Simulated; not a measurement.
**WCl₂ (singlet): one geometry, many settings**

Aim: run WCl₂ (singlet) at one geometry under a spread of methods and options, and see what each costs and gives.

Computed with an electronic-structure code, Gaussian basis. Level: the settings change from run to run.

13 further runs of the same task are left out: 9 that didn't finish, 4 set aside as unsound or not needed. Runs told in other sessions of the task aren't counted.

## Step 1: The system

The geometry is a PBE0/def2-TZVP stationary point (not a proven minimum). No spin-orbit coupling is included. Elements past krypton take def2 core potentials.

3 atoms, charge 0, spin multiplicity 1.

Atoms are counted from 1 here; the program's logs count them from 0.

Bond lengths: W1–Cl2 2.205 Å, W1–Cl3 2.205 Å. Angles: Cl2–W1–Cl3 180.0°.

## Step 2: CISD/def2-SVP

Input file in.yaml:

```yaml
crystal:
  periodic: [false, false, false]
  atoms:
    - {symbol: W, position_ang: [0.000000, 0.000000, 0.000000]}
    - {symbol: Cl, position_ang: [0.000000, 0.000000, -2.205300]}
    - {symbol: Cl, position_ang: [0.000000, 0.000000, 2.205300]}
basis:
  gaussian: {orbitals: def2-SVP}
correlation: {active_space: {ras: {orbitals: [10, 0, 44], electrons: 20, max_holes: 2, max_particles: 2}, fixed_orbitals: true}}
scf: {lower_state_search: off}
```

On the command line:

```sh
> dft run in.yaml --threads 1 --pin off --events-out ev --progress --plain --max-ram 2393MiB
```

Standard output:

```text
Functional definition: HF
  name "HF"
  cite "Fock, Z. Phys. 61, 126 (1930) doi:10.1007/BF01340294"
  parent pbe
  exchange = exact_x
  correlation = 0
these checks for a lower state are left out or cut short: stability, starts, cluster_reference, orbital_swaps, neighbouring_geometries, increment
633 factors; integrals over basis functions are off by at most 1.2e-3 eV
mean field evaluation 1: about -26803.6255 eV, gradient 2.3e1 eV
mean field evaluation 2: about -26803.9405 eV, gradient 2.3e1 eV
mean field evaluation 4: about -26805.9585 eV, gradient 2.9e0 eV
mean field evaluation 8: about -26806.0458 eV, gradient 3.0e-1 eV
mean field -26806.04669950 eV, -985.1040464154 hartree, gradient 7.8e-6 eV, S^2 0.000000; 0 other end points of the search recorded, 0 dependent functions left out
reference -26806.04669950 eV, -985.1040464154 hartree; 24, 24 occupied and 44, 44 virtual orbitals, 633 factors
state -26815.90747099 eV, -985.4664230838 hartree
Total energy: -26815.90747099 eV, -985.4664230838 hartree
Checks for a lower state left out: stability, starts, cluster_reference, orbital_swaps, neighbouring_geometries, increment
```

Run time: 8 s. Hardware: 1 thread of Arm Neoverse V1, shared host.

From the report: 37,355 determinants.

## Step 3: HF/def2-SVP

Input file in.yaml:

```yaml
crystal:
  periodic: [false, false, false]
  atoms:
    - {symbol: W, position_ang: [0.000000, 0.000000, 0.000000]}
    - {symbol: Cl, position_ang: [0.000000, 0.000000, -2.205300]}
    - {symbol: Cl, position_ang: [0.000000, 0.000000, 2.205300]}
basis:
  gaussian: {orbitals: def2-SVP}
magnetization: {spin_polarized: false}
hamiltonian: {xc: hf}
output: {forces: true, orbitals: {seedname: orbitals}}
```

Launched as before.

Standard output:

```text
Functional definition: HF
  name "HF"
  cite "Fock, Z. Phys. 61, 126 (1930) doi:10.1007/BF01340294"
  parent pbe
  exchange = exact_x
  correlation = 0
633 factors; integrals over basis functions are off by at most 1.2e-3 eV
mean field evaluation 1: about -26803.6255 eV, gradient 2.3e1 eV
mean field evaluation 2: about -26803.9405 eV, gradient 2.3e1 eV
mean field evaluation 4: about -26805.9585 eV, gradient 2.9e0 eV
mean field evaluation 8: about -26806.0458 eV, gradient 3.0e-1 eV
mean field evaluation 16: about -26805.6314 eV, gradient 1.2e1 eV
mean field -26806.04669950 eV, -985.1040464154 hartree, gradient 2.0e-5 eV, S^2 0.000000; 0 other end points of the search recorded, 0 dependent functions left out
the calculation of the forces begins
reference -26806.04669950 eV, -985.1040464154 hartree; 24, 24 occupied and 44, 44 virtual orbitals, 633 factors
Total energy: -26806.04669950 eV, -985.1040464154 hartree
Atom 0 at     0.000000     0.000000     0.000000 Å, force     0.000000    -0.000000     0.000000 eV/Å
Atom 1 at     0.000000     0.000000    -2.205300 Å, force    -0.000000     0.000000    -1.511016 eV/Å
Atom 2 at     0.000000     0.000000     2.205300 Å, force    -0.000000     0.000000     1.511016 eV/Å
Dipole moment:     0.000000    -0.000000     0.000000 e Å
```

Run time: 1.1 s. Hardware: 1 thread of Arm Neoverse V1, shared host.

## Step 4: CCSD on RHF/def2-SVP

in.yaml: that of step 3 with these lines changed.

```diff
@@ -9,3 +9,3 @@
 magnetization: {spin_polarized: false}
-hamiltonian: {xc: hf}
-output: {forces: true, orbitals: {seedname: orbitals}}
+correlation: {method: ccsd, electrons: outside_noble_gas}
+accuracy: high
```

Launched as before.

Standard output:

```text
Functional definition: HF
  name "HF"
  cite "Fock, Z. Phys. 61, 126 (1930) doi:10.1007/BF01340294"
  parent pbe
  exchange = exact_x
  correlation = 0
1304 factors; integrals over basis functions are off by at most 6.1e-9 eV
mean field evaluation 1: about -26803.6092 eV, gradient 2.3e1 eV
mean field evaluation 2: about -26803.9464 eV, gradient 2.3e1 eV
mean field evaluation 4: about -26805.9586 eV, gradient 2.9e0 eV
mean field evaluation 8: about -26806.0460 eV, gradient 3.0e-1 eV
mean field evaluation 16: about -26806.0469 eV, gradient 2.0e-7 eV
mean field evaluation 32: about -26806.0468 eV, gradient 2.5e-2 eV
mean field evaluation 64: about -26802.6037 eV, gradient 1.0e1 eV
mean field evaluation 96: about -26803.6270 eV, gradient 8.8e-4 eV
mean field evaluation 128: about -26803.4709 eV, gradient 1.6e-1 eV
mean field evaluation 160: about -26806.0469 eV, gradient 3.9e-4 eV
mean field evaluation 192: about -26803.4722 eV, gradient 9.7e-4 eV
mean field -26806.04685031 eV, -985.1040519579 hartree, gradient 1.7e-8 eV, S^2 0.000000; 5 other end points of the search recorded, 0 dependent functions left out; unrestricted orbitals would lower it
mean field evaluation 224: about -26806.7387 eV, gradient 2.1e-1 eV
determinant -26806.04685031 eV, -985.1040519579 hartree, with singles and doubles -26817.38736356 eV, -985.5208081327 hartree
determinant -26803.62702509 eV, -985.0151250209 hartree, with singles and doubles -26816.10437379 eV, -985.4736591284 hartree
determinant -26803.47217142 eV, -985.0094342537 hartree, with singles and doubles -26814.36215275 eV, -985.4096336859 hartree
determinant -26802.84614335 eV, -984.9864281466 hartree, with singles and doubles -26813.98791131 eV, -985.3958805668 hartree
14 core orbitals not correlated: weight in the atoms' cores, before any rotation towards them, 0.995 or more for the frozen orbitals, at most 0.003 for the correlated occupied ones
reference -26806.04685031 eV, -985.1040519579 hartree; 10, 10 occupied and 44, 44 virtual orbitals, 1304 factors
second order -10.45164492 eV of doubles, -0.00000000 eV of singles
cycle   1  -11.34625845 eV  change   -5.7e-3 eV  update   4.0e-3
cycle   2  -11.34662011 eV  change   -3.6e-4 eV  update   3.0e-3
cycle   3  -11.35037568 eV  change   -3.8e-3 eV  update   2.1e-3
cycle   4  -11.35019561 eV  change    1.8e-4 eV  update   1.2e-3
cycle   5  -11.35200158 eV  change   -1.8e-3 eV  update   9.1e-4
cycle   6  -11.35359235 eV  change   -1.6e-3 eV  update   7.7e-4
cycle   7  -11.35292295 eV  change    6.7e-4 eV  update   6.0e-4
cycle   8  -11.35258401 eV  change    3.4e-4 eV  update   2.1e-4
cycle   9  -11.35259146 eV  change   -7.5e-6 eV  update   7.1e-5
cycle  10  -11.35262476 eV  change   -3.3e-5 eV  update   3.0e-5
cycle  11  -11.35263452 eV  change   -9.8e-6 eV  update   1.8e-5
cycle  12  -11.35263290 eV  change    1.6e-6 eV  update   1.0e-5
cycle  13  -11.35263285 eV  change    4.7e-8 eV  update   4.0e-6
cycle  14  -11.35263194 eV  change    9.1e-7 eV  update   1.7e-6
cycle  15  -11.35263260 eV  change   -6.6e-7 eV  update   9.1e-7
cycle  16  -11.35263206 eV  change    5.4e-7 eV  update   5.3e-7
cycle  17  -11.35263164 eV  change    4.2e-7 eV  update   2.8e-7
cycle  18  -11.35263121 eV  change    4.4e-7 eV  update   1.5e-7
cycle  19  -11.35263105 eV  change    1.6e-7 eV  update   1.3e-7
cycle  20  -11.35263096 eV  change    8.9e-8 eV  update   1.0e-7
cycle  21  -11.35263101 eV  change   -5.3e-8 eV  update   8.9e-8
cycle  22  -11.35263105 eV  change   -4.1e-8 eV  update   7.8e-8
cycle  23  -11.35263108 eV  change   -2.6e-8 eV  update   6.6e-8
cycle  24  -11.35263096 eV  change    1.1e-7 eV  update   6.6e-8
cycle  25  -11.35263035 eV  change    6.2e-7 eV  update   3.9e-7
cycle  26  -11.35262938 eV  change    9.6e-7 eV  update   2.9e-7
cycle  27  -11.35262930 eV  change    8.1e-8 eV  update   1.0e-7
cycle  28  -11.35262930 eV  change   -4.5e-9 eV  update   6.4e-8
cycle  29  -11.35262930 eV  change    3.2e-9 eV  update   3.1e-8
cycle  30  -11.35262926 eV  change    3.9e-8 eV  update   1.4e-8
cycle  31  -11.35262925 eV  change    9.2e-9 eV  update   6.3e-9
cycle  32  -11.35262926 eV  change   -7.8e-9 eV  update   5.1e-9
cycle  33  -11.35262927 eV  change   -9.2e-9 eV  update   3.0e-9
cycle  34  -11.35262927 eV  change    1.0e-9 eV  update   1.3e-9
Total energy: -26817.39947958 eV, -985.5212533885 hartree
```

Wall time 13 s (1 thread of Arm Neoverse V1, shared host).

From the report: correlation -11.3526 eV; T1 0.025; largest double amplitude 0.18.

## Step 5: MP2 on RHF/def2-SVP

in.yaml: that of step 4 with these lines changed.

```diff
@@ -9,3 +9,2 @@
 magnetization: {spin_polarized: false}
-correlation: {method: ccsd, electrons: outside_noble_gas}
-accuracy: high
+correlation: {method: mp2, electrons: all}
```

Launched as before.

Standard output:

```text
Functional definition: HF
  name "HF"
  cite "Fock, Z. Phys. 61, 126 (1930) doi:10.1007/BF01340294"
  parent pbe
  exchange = exact_x
  correlation = 0
633 factors; integrals over basis functions are off by at most 1.2e-3 eV
mean field evaluation 1: about -26803.6255 eV, gradient 2.3e1 eV
mean field evaluation 2: about -26803.9405 eV, gradient 2.3e1 eV
mean field evaluation 4: about -26805.9585 eV, gradient 2.9e0 eV
mean field evaluation 8: about -26806.0458 eV, gradient 3.0e-1 eV
mean field evaluation 16: about -26804.2645 eV, gradient 2.0e1 eV
mean field -26806.04669950 eV, -985.1040464154 hartree, gradient 7.8e-6 eV, S^2 0.000000; 2 other end points of the search recorded, 0 dependent functions left out; unrestricted orbitals would lower it
mean field evaluation 32: about -26806.1901 eV, gradient 4.2e0 eV
reference -26806.04669950 eV, -985.1040464154 hartree; 24, 24 occupied and 44, 44 virtual orbitals, 633 factors
second order -14.47158821 eV of doubles, -0.00000000 eV of singles
Total energy: -26820.51828771 eV, -985.6358674730 hartree
```

It took 1.4 s on 1 thread of Arm Neoverse V1, shared host.

## Step 6: HF/def2-SVP

in.yaml: that of step 5 with these lines changed.

```diff
@@ -9,2 +9,3 @@
 magnetization: {spin_polarized: false}
-correlation: {method: mp2, electrons: all}
+hamiltonian: {xc: hf}
+output: {orbitals: {seedname: orbitals}}
```

Same command.

Standard output:

```text
Functional definition: HF
  name "HF"
  cite "Fock, Z. Phys. 61, 126 (1930) doi:10.1007/BF01340294"
  parent pbe
  exchange = exact_x
  correlation = 0
633 factors; integrals over basis functions are off by at most 1.2e-3 eV
mean field evaluation 1: about -26803.6255 eV, gradient 2.3e1 eV
mean field evaluation 2: about -26803.9405 eV, gradient 2.3e1 eV
mean field evaluation 4: about -26805.9585 eV, gradient 2.9e0 eV
mean field evaluation 8: about -26806.0458 eV, gradient 3.0e-1 eV
mean field evaluation 16: about -26805.6314 eV, gradient 1.2e1 eV
mean field -26806.04669950 eV, -985.1040464154 hartree, gradient 2.0e-5 eV, S^2 0.000000; 0 other end points of the search recorded, 0 dependent functions left out
reference -26806.04669950 eV, -985.1040464154 hartree; 24, 24 occupied and 44, 44 virtual orbitals, 633 factors
Total energy: -26806.04669950 eV, -985.1040464154 hartree
```

It took 0.81 s on 1 thread of Arm Neoverse V1, shared host.

## Step 7: All runs side by side

```tsv
level	correlated	functions	energy (eV)	time
CISD/def2-SVP	outside noble gas	68	-26815.9075	8 s
HF/def2-SVP		68	-26806.0467	1.1 s
CCSD on RHF/def2-SVP	outside noble gas	68	-26817.3995	13 s
MP2 on RHF/def2-SVP	all	68	-26820.5183	1.4 s
HF/def2-SVP		68	-26806.0467	0.81 s
```

## Step 8: Summary of results

```
quantity                       value
    runs                           5
quickest         HF/def2-SVP, 0.81 s
 slowest  CCSD on RHF/def2-SVP, 13 s
```

What this shows: Total energies in different bases, with other cores or another treatment of relativity can't be set against each other. CCSD on RHF/def2-SVP took 16 times as long as HF/def2-SVP; the jobs differ in more than the method.
